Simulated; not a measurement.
# GaH2 (doublet): one geometry, many settings at angle H2–Ga1–H3 = 123.2°

What do other methods and options give for GaH2 (doublet) at this geometry, and how long do they take?

Computed with an electronic-structure code, Gaussian basis. Level: the settings change from run to run.

16 further runs of the same task are left out: 11 that didn't finish, 5 set aside as unsound or not needed.

## 1. The geometry

The geometry derives from a PBE0/def2-TZVP stationary point (not a proven minimum). One angle is set to the value named; bond lengths are kept. No spin-orbit coupling is included. The filled d shell of Ga may be among the frozen orbitals whatever the setting's name suggests; the logs give the count.

3 atoms, charge 0, spin multiplicity 2.

Atoms are counted from 1 here; the program's logs count them from 0.

Bond lengths: Ga1–H2 1.593 Å, Ga1–H3 1.593 Å. Angles: H2–Ga1–H3 123.2°.

## 2. BCCD on UHF/aug-cc-pVDZ

Contents of in.yaml:

```yaml
crystal:
  periodic: [false, false, false]
  atoms:
    - {symbol: Ga, position_ang: [0.000000, -0.021296, 0.000000]}
    - {symbol: H, position_ang: [0.000000, 0.736545, -1.401597]}
    - {symbol: H, position_ang: [0.000000, 0.736545, 1.401597]}
basis:
  gaussian: {orbitals: aug-cc-pVDZ}
magnetization: {spin_polarized: true, initial_magnetization: 1}
correlation: {method: bccd, electrons: outside_noble_gas, diis_vectors: 12}
```

Launch:

```sh
$ dft run in.yaml --threads 1 --pin off --events-out ev --progress --plain --max-ram 2393MiB
```

What it wrote, shortened:

```text
Functional definition: HF
  name "HF"
  cite "Fock, Z. Phys. 61, 126 (1930) doi:10.1007/BF01340294"
  parent pbe
[...]
576 factors; integrals over basis functions are off by at most 4.3e-4 eV
[...]
mean field -52363.61034623 eV, -1924.3271868939 hartree, gradient 2.3e-6 eV, S^2 0.755464; 1 other end points of the search recorded, 0 dependent functions left out
determinant -52363.61034623 eV, -1924.3271868939 hartree, with singles and doubles -52365.72942622 eV, -1924.4050616475 hartree
determinant -52361.77883424 eV, -1924.2598800700 hartree, with singles and doubles -52364.09122114 eV, -1924.3448587212 hartree
14 core orbitals not correlated: weight in the atoms' cores, before any rotation towards them, 0.999 or more for the frozen orbitals, at most 0.001 for the correlated occupied ones
reference -52363.61034623 eV, -1924.3271868939 hartree; 3, 2 occupied and 37, 38 virtual orbitals, 576 factors
second order -1.57641118 eV of doubles, -0.00000000 eV of singles
cycle   1  -2.10103918 eV  change   -8.9e-2 eV  update   1.6e-2
[...]
cycle   9  -2.10803589 eV  change    1.3e-6 eV  update   4.5e-6
Total energy: -52365.71838212 eV, -1924.4046557841 hartree
```

Wall time 1.5 s (1 thread of Arm Neoverse V2, shared host).

From the report: ⟨S²⟩ of the determinant 0.755 (pure doublet: 0.75); correlation -2.1080 eV; largest double amplitude 0.03.

## 3. MP2 on ROHF/def2-TZVP

Contents of in.yaml:

```yaml
crystal:
  periodic: [false, false, false]
  atoms:
    - {symbol: Ga, position_ang: [0.000000, -0.021296, 0.000000]}
    - {symbol: H, position_ang: [0.000000, 0.736545, -1.401597]}
    - {symbol: H, position_ang: [0.000000, 0.736545, 1.401597]}
basis:
  gaussian: {orbitals: def2-TZVP}
magnetization: {spin_polarized: false, initial_magnetization: 1}
correlation: {method: mp2, electrons: outside_noble_gas}
```

The command is unchanged.

What it wrote:

```text
Functional definition: HF
  name "HF"
  cite "Fock, Z. Phys. 61, 126 (1930) doi:10.1007/BF01340294"
  parent pbe
  exchange = exact_x
  correlation = 0
423 factors; integrals over basis functions are off by at most 8.0e-4 eV
mean field evaluation 1: about -52363.8835 eV, gradient 8.0e0 eV
mean field evaluation 2: about -52363.8843 eV, gradient 8.0e0 eV
mean field evaluation 4: about -52364.4517 eV, gradient 2.1e0 eV
mean field evaluation 8: about -52364.4714 eV, gradient 7.6e-4 eV
mean field -52364.47143638 eV, -1924.3588313734 hartree, gradient 8.2e-6 eV, S^2 0.750000; 0 other end points of the search recorded, 0 dependent functions left out
mean field evaluation 16: about -52364.4799 eV, gradient 1.9e0 eV
14 core orbitals not correlated: weight in the atoms' cores, before any rotation towards them, 0.999 or more for the frozen orbitals, at most 0.001 for the correlated occupied ones
reference -52364.47143638 eV, -1924.3588313734 hartree; 3, 2 occupied and 43, 44 virtual orbitals, 423 factors
second order -1.70564587 eV of doubles, -0.01883250 eV of singles
Total energy: -52366.19591475 eV, -1924.4222047846 hartree
```

It took 0.48 s on 1 thread of Arm Neoverse V2, shared host.

## 4. MRCISD+Q(relaxed)(3,7)/def2-SVP

in.yaml: that of step 3 with these lines changed.

```diff
@@ -7,4 +7,4 @@
 basis:
-  gaussian: {orbitals: def2-TZVP}
+  gaussian: {orbitals: def2-SVP}
 magnetization: {spin_polarized: false, initial_magnetization: 1}
-correlation: {method: mp2, electrons: outside_noble_gas}
+correlation: {method: fic_mrcisd_q_relaxed, electrons: outside_noble_gas, active_space: {window: {electrons: 3, orbitals: 7}}}
```

The command is unchanged.

What it wrote, shortened:

```text
Functional definition: HF
  name "HF"
  cite "Fock, Z. Phys. 61, 126 (1930) doi:10.1007/BF01340294"
  parent pbe
[...]
429 factors; integrals over basis functions are off by at most 7.1e-4 eV
[...]
mean field -52357.68170517 eV, -1924.1093133536 hartree, gradient 1.0e-6 eV, S^2 0.750000; 0 other end points of the search recorded, 0 dependent functions left out
reference -52357.68170517 eV, -1924.1093133536 hartree; 17, 16 occupied and 25, 26 virtual orbitals, 429 factors
state -52358.52156759 eV, -1924.1401777283 hartree
contracted CI cycle   1: correlation -0.00000000 eV, -0.0000000000 hartree, residual 7.76e0 eV
contracted CI cycle   2: correlation -1.11485220 eV, -0.0409700627 hartree, residual 1.99e0 eV
contracted CI cycle   3: correlation -1.19259761 eV, -0.0438271539 hartree, residual 9.38e-1 eV
contracted CI cycle   4: correlation -1.20999310 eV, -0.0444664262 hartree, residual 4.25e-1 eV
contracted CI cycle   5: correlation -1.21394337 eV, -0.0446115961 hartree, residual 2.04e-1 eV
contracted CI cycle   6: correlation -1.21478479 eV, -0.0446425177 hartree, residual 9.10e-2 eV
contracted CI cycle   7: correlation -1.21495728 eV, -0.0446488565 hartree, residual 4.28e-2 eV
contracted CI cycle   8: correlation -1.21499216 eV, -0.0446501384 hartree, residual 1.78e-2 eV
contracted CI cycle   9: correlation -1.21499797 eV, -0.0446503517 hartree, residual 7.82e-3 eV
contracted CI cycle  10: correlation -1.21499929 eV, -0.0446504004 hartree, residual 3.80e-3 eV
contracted CI cycle  11: correlation -1.21499958 eV, -0.0446504109 hartree, residual 1.71e-3 eV
contracted CI cycle  12: correlation -1.21499963 eV, -0.0446504130 hartree, residual 7.84e-4 eV
state -52358.52156759 eV, -1924.1401777283 hartree; corrected -52359.77927927 eV, -1924.1863977800 hartree
Total energy: -52359.77927927 eV, -1924.1863977800 hartree
```

Wall time 2.6 s (1 thread of Arm Neoverse V2, shared host).

From the report: 75 determinants; active occupations 1.96, 1.00, 0.02, 0.01, 0.01, 0.00, 0.00.

## 5. CCSDT(Q) on UHF/6-31G

Contents of in.yaml:

```yaml
crystal:
  periodic: [false, false, false]
  atoms:
    - {symbol: Ga, position_ang: [0.000000, -0.021296, 0.000000]}
    - {symbol: H, position_ang: [0.000000, 0.736545, -1.401597]}
    - {symbol: H, position_ang: [0.000000, 0.736545, 1.401597]}
basis:
  gaussian: {orbitals: 6-31G}
magnetization: {spin_polarized: true, initial_magnetization: 1}
correlation: {method: ccsdt_q, electrons: outside_noble_gas}
scf: {lower_state_search: off}
```

Same command.

What it wrote, shortened:

```text
Functional definition: HF
  name "HF"
  cite "Fock, Z. Phys. 61, 126 (1930) doi:10.1007/BF01340294"
  parent pbe
[...]
535 factors; integrals over basis functions are off by at most 5.6e-8 eV
[...]
mean field -52355.29472774 eV, -1924.0215935510 hartree, gradient 2.3e-6 eV, S^2 0.752059; 0 other end points of the search recorded, 0 dependent functions left out
14 core orbitals not correlated: weight in the atoms' cores, before any rotation towards them, 0.996 or more for the frozen orbitals, at most 0.002 for the correlated occupied ones
reference -52355.29472774 eV, -1924.0215935510 hartree; 3, 2 occupied and 16, 17 virtual orbitals, 535 factors
second order -0.85226728 eV of doubles, -0.00000000 eV of singles
cycle   1  -1.09221496 eV  change   -2.4e-1 eV  update   4.8e-2
[...]
cycle  13  -1.26300676 eV  change    1.4e-7 eV  update   1.3e-7
perturbative correction -0.00024573 eV, -0.0000090303 hartree
Total energy: -52356.55798022 eV, -1924.0680172236 hartree
Checks for a lower state left out: stability, starts, cluster_reference, orbital_swaps, neighbouring_geometries, increment
```

It took 1.4 s on 1 thread of Arm Neoverse V2, shared host.

From the report: ⟨S²⟩ of the determinant 0.752 (pure doublet: 0.75); correlation -1.2633 eV; T1 0.013; largest double amplitude 0.04.

## 6. CISD/cc-pVDZ

Contents of in.yaml:

```yaml
crystal:
  periodic: [false, false, false]
  atoms:
    - {symbol: Ga, position_ang: [0.000000, -0.021296, 0.000000]}
    - {symbol: H, position_ang: [0.000000, 0.736545, -1.401597]}
    - {symbol: H, position_ang: [0.000000, 0.736545, 1.401597]}
basis:
  gaussian: {orbitals: cc-pVDZ}
magnetization: {spin_polarized: false, initial_magnetization: 1}
correlation: {active_space: {ras: {orbitals: [7, 1, 20], electrons: 15, max_holes: 2, max_particles: 2}, fixed_orbitals: true}}
```

Launched as before.

What it wrote:

```text
Functional definition: HF
  name "HF"
  cite "Fock, Z. Phys. 61, 126 (1930) doi:10.1007/BF01340294"
  parent pbe
  exchange = exact_x
  correlation = 0
408 factors; integrals over basis functions are off by at most 8.6e-4 eV
mean field evaluation 1: about -52363.0069 eV, gradient 6.8e0 eV
mean field evaluation 2: about -52363.0101 eV, gradient 6.8e0 eV
mean field evaluation 4: about -52363.5442 eV, gradient 5.8e-1 eV
mean field evaluation 8: about -52363.5478 eV, gradient 1.8e-4 eV
mean field -52363.54779693 eV, -1924.3248882496 hartree, gradient 9.0e-7 eV, S^2 0.750000; 0 other end points of the search recorded, 0 dependent functions left out
reference -52363.54779693 eV, -1924.3248882496 hartree; 17, 16 occupied and 20, 21 virtual orbitals, 408 factors
state -52366.04739389 eV, -1924.4167467437 hartree
Total energy: -52366.04739389 eV, -1924.4167467437 hartree
```

Run time: 1.7 s. Hardware: 1 thread of Arm Neoverse V2, shared host.

From the report: 13,154 determinants.

## 7. NEVPT2(3,3)/6-31G

Contents of in.yaml:

```yaml
crystal:
  periodic: [false, false, false]
  atoms:
    - {symbol: Ga, position_ang: [0.000000, -0.021296, 0.000000]}
    - {symbol: H, position_ang: [0.000000, 0.736545, -1.401597]}
    - {symbol: H, position_ang: [0.000000, 0.736545, 1.401597]}
basis:
  gaussian: {orbitals: 6-31G}
magnetization: {spin_polarized: false, initial_magnetization: 1}
correlation: {method: sc_nevpt2, electrons: outside_noble_gas, active_space: {window: {electrons: 3, orbitals: 3}}}
scf: {lower_state_search: full}
output: {forces: true}
```

The command is unchanged.

What it wrote, shortened:

```text
Functional definition: HF
  name "HF"
  cite "Fock, Z. Phys. 61, 126 (1930) doi:10.1007/BF01340294"
  parent pbe
[...]
316 factors; integrals over basis functions are off by at most 6.1e-4 eV
[...]
mean field -52355.27914045 eV, -1924.0210207286 hartree, gradient 2.6e-6 eV, S^2 0.750000; 3 other end points of the search recorded, 0 dependent functions left out
reference -52355.27914045 eV, -1924.0210207286 hartree; 17, 16 occupied and 16, 17 virtual orbitals, 316 factors
state -52355.69194329 eV, -1924.0361909534 hartree
state -52355.69194329 eV, -1924.0361909534 hartree; corrected -52356.24874181 eV, -1924.0566529217 hartree
state -52355.38573476 eV, -1924.0249379975 hartree
state -52355.38573476 eV, -1924.0249379975 hartree; corrected -52356.17088860 eV, -1924.0537918687 hartree
state -52355.69194329 eV, -1924.0361909534 hartree; corrected -52356.24874181 eV, -1924.0566529217 hartree
[...]
WARN: the results are in doubt because the forces break the atoms' symmetry
WARN: the results are in doubt because close orbitals or states may skew the forces
Total energy: -52356.24874181 eV, -1924.0566529217 hartree
Atom 0 at     0.000000    -0.021296     0.000000 Å, force    -0.000000    -0.402312    -0.187677 eV/Å
Atom 1 at     0.000000     0.736545    -1.401597 Å, force     0.000000     0.150417    -0.080129 eV/Å
Atom 2 at     0.000000     0.736545     1.401597 Å, force     0.000000     0.251895     0.267807 eV/Å
Dipole moment:    -0.000000    -0.034671     0.018270 e Å
In doubt: the forces break the atoms' symmetry
In doubt: close orbitals or states may skew the forces
```

Wall time 1.1 s (1 thread of Arm Neoverse V2, shared host).

From the report: 9 determinants; active occupations 1.98, 1.00, 0.02. Mind the lines of doubt at the end of the log.

## 8. MRCISD+Q(relaxed)(1,5)/def2-mTZVP

Contents of in.yaml:

```yaml
crystal:
  periodic: [false, false, false]
  atoms:
    - {symbol: Ga, position_ang: [0.000000, -0.021296, 0.000000]}
    - {symbol: H, position_ang: [0.000000, 0.736545, -1.401597]}
    - {symbol: H, position_ang: [0.000000, 0.736545, 1.401597]}
basis:
  gaussian: {orbitals: def2-mTZVP}
magnetization: {spin_polarized: false, initial_magnetization: 1}
correlation: {method: fic_mrcisd_q_relaxed, electrons: outside_noble_gas, active_space: {window: {electrons: 1, orbitals: 5}, states: [{multiplicity: 2, weights: [1, 1, 1, 0.5]}], root: 2}}
accuracy: high
```

The command is unchanged.

What it wrote, shortened:

```text
Functional definition: HF
  name "HF"
  cite "Fock, Z. Phys. 61, 126 (1930) doi:10.1007/BF01340294"
  parent pbe
[...]
701 factors; integrals over basis functions are off by at most 4.3e-9 eV
[...]
mean field -52364.35672876 eV, -1924.3546159463 hartree, gradient 1.4e-8 eV, S^2 0.750000; 0 other end points of the search recorded, 0 dependent functions left out
reference -52364.35672876 eV, -1924.3546159463 hartree; 17, 16 occupied and 25, 26 virtual orbitals, 701 factors
state -52364.23291928 eV, -1924.3500660316 hartree
state -52362.41681479 eV, -1924.2833254228 hartree
state -52358.51888376 eV, -1924.1400790993 hartree
state -52358.13588086 eV, -1924.1260040024 hartree
contracted CI cycle   1: correlation 0.00000000 eV, 0.0000000000 hartree, residual 8.89e0 eV
contracted CI cycle   2: correlation -1.67688160 eV, -0.0616242620 hartree, residual 1.79e0 eV
contracted CI cycle   3: correlation -1.75404646 eV, -0.0644600184 hartree, residual 4.57e-1 eV
[...]
contracted CI cycle  25: correlation -2.09266518 eV, -0.0769040269 hartree, residual 1.24e-6 eV
contracted CI cycle  26: correlation -2.09266518 eV, -0.0769040269 hartree, residual 1.20e-6 eV
contracted CI cycle  27: correlation -2.09266518 eV, -0.0769040269 hartree, residual 1.40e-6 eV
contracted CI cycle  28: correlation -2.09266518 eV, -0.0769040269 hartree, residual 6.76e-7 eV
contracted CI cycle  29: correlation -2.09266518 eV, -0.0769040269 hartree, residual 2.30e-7 eV
contracted CI cycle  30: correlation -2.09266518 eV, -0.0769040269 hartree, residual 7.87e-8 eV
contracted CI cycle  31: correlation -2.09266518 eV, -0.0769040269 hartree, residual 3.10e-8 eV
contracted CI cycle  32: correlation -2.09266518 eV, -0.0769040269 hartree, residual 1.58e-8 eV
state -52358.13588086 eV, -1924.1260040024 hartree; corrected -52361.92274395 eV, -1924.2651686541 hartree
WARN: 1 active orbitals are nearly empty or full. The corrections depend on them more than the energy does, and are more stable in an active space without them
Total energy: -52361.05844621 eV, -1924.2334062979 hartree
```

Run time: 2.9 s. Hardware: 1 thread of Arm Neoverse V2, shared host.

From the report: 3 determinants; active occupations (of the averaged states) 0.29, 0.29, 0.29, 0.14, 0.00. The report marks this result as in doubt.

## 9. MP2 on ROHF/aug-cc-pVDZ

Contents of in.yaml:

```yaml
crystal:
  periodic: [false, false, false]
  atoms:
    - {symbol: Ga, position_ang: [0.000000, -0.021296, 0.000000]}
    - {symbol: H, position_ang: [0.000000, 0.736545, -1.401597]}
    - {symbol: H, position_ang: [0.000000, 0.736545, 1.401597]}
basis:
  gaussian: {orbitals: aug-cc-pVDZ}
magnetization: {spin_polarized: false, initial_magnetization: 1}
correlation: {method: mp2, electrons: outside_noble_gas}
```

The command is unchanged.

What it wrote:

```text
Functional definition: HF
  name "HF"
  cite "Fock, Z. Phys. 61, 126 (1930) doi:10.1007/BF01340294"
  parent pbe
  exchange = exact_x
  correlation = 0
576 factors; integrals over basis functions are off by at most 4.3e-4 eV
mean field evaluation 1: about -52362.9424 eV, gradient 6.9e0 eV
mean field evaluation 2: about -52362.9434 eV, gradient 6.9e0 eV
mean field evaluation 4: about -52363.5651 eV, gradient 6.7e-1 eV
mean field evaluation 8: about -52363.5704 eV, gradient 2.9e-4 eV
mean field -52363.57044699 eV, -1924.3257206241 hartree, gradient 1.6e-6 eV, S^2 0.750000; 0 other end points of the search recorded, 0 dependent functions left out
mean field evaluation 16: about -52363.6068 eV, gradient 3.1e-1 eV
14 core orbitals not correlated: weight in the atoms' cores, before any rotation towards them, 0.999 or more for the frozen orbitals, at most 0.001 for the correlated occupied ones
reference -52363.57044699 eV, -1924.3257206241 hartree; 3, 2 occupied and 37, 38 virtual orbitals, 576 factors
second order -1.58654072 eV of doubles, -0.01863395 eV of singles
Total energy: -52365.17562166 eV, -1924.3847097053 hartree
```

Run time: 0.69 s. Hardware: 1 thread of Arm Neoverse V2, shared host.

## 10. MP2 on ROHF/def2-mTZVP

in.yaml: that of step 9 with these lines changed.

```diff
@@ -7,4 +7,7 @@
 basis:
-  gaussian: {orbitals: aug-cc-pVDZ}
+  gaussian: {orbitals: def2-mTZVP}
 magnetization: {spin_polarized: false, initial_magnetization: 1}
-correlation: {method: mp2, electrons: outside_noble_gas}
+correlation: {method: mp2, electrons: valence}
+accuracy: high
+scf: {lower_state_search: off}
+output: {forces: true}
```

Same command.

What it wrote, shortened:

```text
Functional definition: HF
  name "HF"
  cite "Fock, Z. Phys. 61, 126 (1930) doi:10.1007/BF01340294"
  parent pbe
[...]
701 factors; integrals over basis functions are off by at most 4.3e-9 eV
[...]
mean field -52364.35672876 eV, -1924.3546159463 hartree, gradient 1.4e-8 eV, S^2 0.750000; 0 other end points of the search recorded, 0 dependent functions left out
9 core orbitals not correlated: weight in the atoms' cores, before any rotation towards them, 1.000 or more for the frozen orbitals, at most 0.000 for the correlated occupied ones
reference -52364.35672876 eV, -1924.3546159463 hartree; 8, 7 occupied and 25, 26 virtual orbitals, 701 factors
second order -4.64336667 eV of doubles, -0.02200604 eV of singles
[...]
Total energy: -52369.02210147 eV, -1924.5260652311 hartree
Atom 0 at     0.000000    -0.021296     0.000000 Å, force     0.000000     0.043804    -0.000000 eV/Å
Atom 1 at     0.000000     0.736545    -1.401597 Å, force    -0.000000    -0.021902     0.166250 eV/Å
Atom 2 at     0.000000     0.736545     1.401597 Å, force    -0.000000    -0.021902    -0.166250 eV/Å
Dipole moment:     0.000000    -0.039071     0.000000 e Å
Checks for a lower state left out: starts, cluster_reference, orbital_swaps, neighbouring_geometries, increment
```

Wall time 0.9 s (1 thread of Arm Neoverse V2, shared host).

## 11. All runs side by side

Where basis and cores are those of an earlier FCI/aug-cc-pVDZ run (-52365.7606 eV), and the state is the same kind, the miss against it is given. † marks a result that the program doubts.

| level | correlated | functions | energy (eV) | from FCI (meV) | time |
| --- | --- | --- | --- | --- | --- |
| BCCD on UHF/aug-cc-pVDZ | outside noble gas | 54 | -52365.7184 | 42.3 | 1.5 s |
| MP2 on ROHF/def2-TZVP | outside noble gas | 60 | -52366.1959 |  | 0.48 s |
| MRCISD+Q(relaxed)(3,7)/def2-SVP | outside noble gas | 42 | -52359.7793 |  | 2.6 s |
| CCSDT(Q) on UHF/6-31G | outside noble gas | 33 | -52356.5580 |  | 1.4 s |
| CISD/cc-pVDZ | valence | 37 | -52366.0474 |  | 1.7 s |
| NEVPT2(3,3)/6-31G † | outside noble gas | 33 | -52356.2487 |  | 1.1 s |
| MRCISD+Q(relaxed)(1,5)/def2-mTZVP (excited root 2 of an average) † | outside noble gas | 42 | -52361.0584 |  | 2.9 s |
| MP2 on ROHF/aug-cc-pVDZ | outside noble gas | 54 | -52365.1756 | 585.0 | 0.69 s |
| MP2 on ROHF/def2-mTZVP | valence | 42 | -52369.0221 |  | 0.9 s |

## 12. Summary of results

```
quantity                                                                      value
    runs                                                                          9
quickest                                              MP2 on ROHF/def2-TZVP, 0.48 s
 slowest  MRCISD+Q(relaxed)(1,5)/def2-mTZVP (excited root 2 of an average) †, 2.9 s
```

**Reading.** Total energies in different bases, with other cores or another treatment of relativity can't be set against each other. MRCISD+Q(relaxed)(1,5)/def2-mTZVP (excited root 2 of an average) † took 6 times as long as MP2 on ROHF/def2-TZVP; the jobs differ in more than the method. Among the correlated runs with a miss given, it spans +42 to +585 meV.
